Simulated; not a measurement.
TaTiCN: the effect of functional

The system is TaTiCN.

```
Ta Ti N C
1.0
     1.54659    0.89292    5.08477
    -1.54659    0.89292    5.08477
     0.00000   -1.78584    5.08477
Ta Ti N C
1 1 1 1
Direct
  0.74694 0.74694 0.74694
  0.25439 0.25439 0.25439
  0.50071 0.50071 0.50071
  0.99796 0.99796 0.99796
```

The cell comes from a database or a generator and needn't be the stable form of this composition.

Alike in all runs:

```yaml
Program: an electronic-structure code
Task: band structure
Potentials_or_basis: all-electron LAPW, scalar-relativistic
Cutoff: 322 eV (chosen from the basis error)
Basis_error_allowed: 0.002 eV/atom
k_mesh: 10 × 10 × 10
Occupations: fermi-dirac, width 0.05 eV
Spin: no spin polarisation
```

| functional | pressure (GPa) | largest force (eV/Å) |
| --- | --- | --- |
| PBEsol | -8.9 | 0.11 |
| LDA | ? | ? |
| r2SCAN | -4.0 | 0.09 |

Problem. What does the run with functional LDA give?

Solution. Pressure -15.0 GPa; largest force 0.11 eV/Å.

Wall time of the runs with 4 atoms in the input: LDA band structure, 86 s; PBEsol band structure, 86 s; r2SCAN band structure, 87 s. They ran on 2 threads of Arm Neoverse V2. The times give a sense of scale, and aren't a controlled comparison. The hosts were shared with other jobs. The program was a development build.
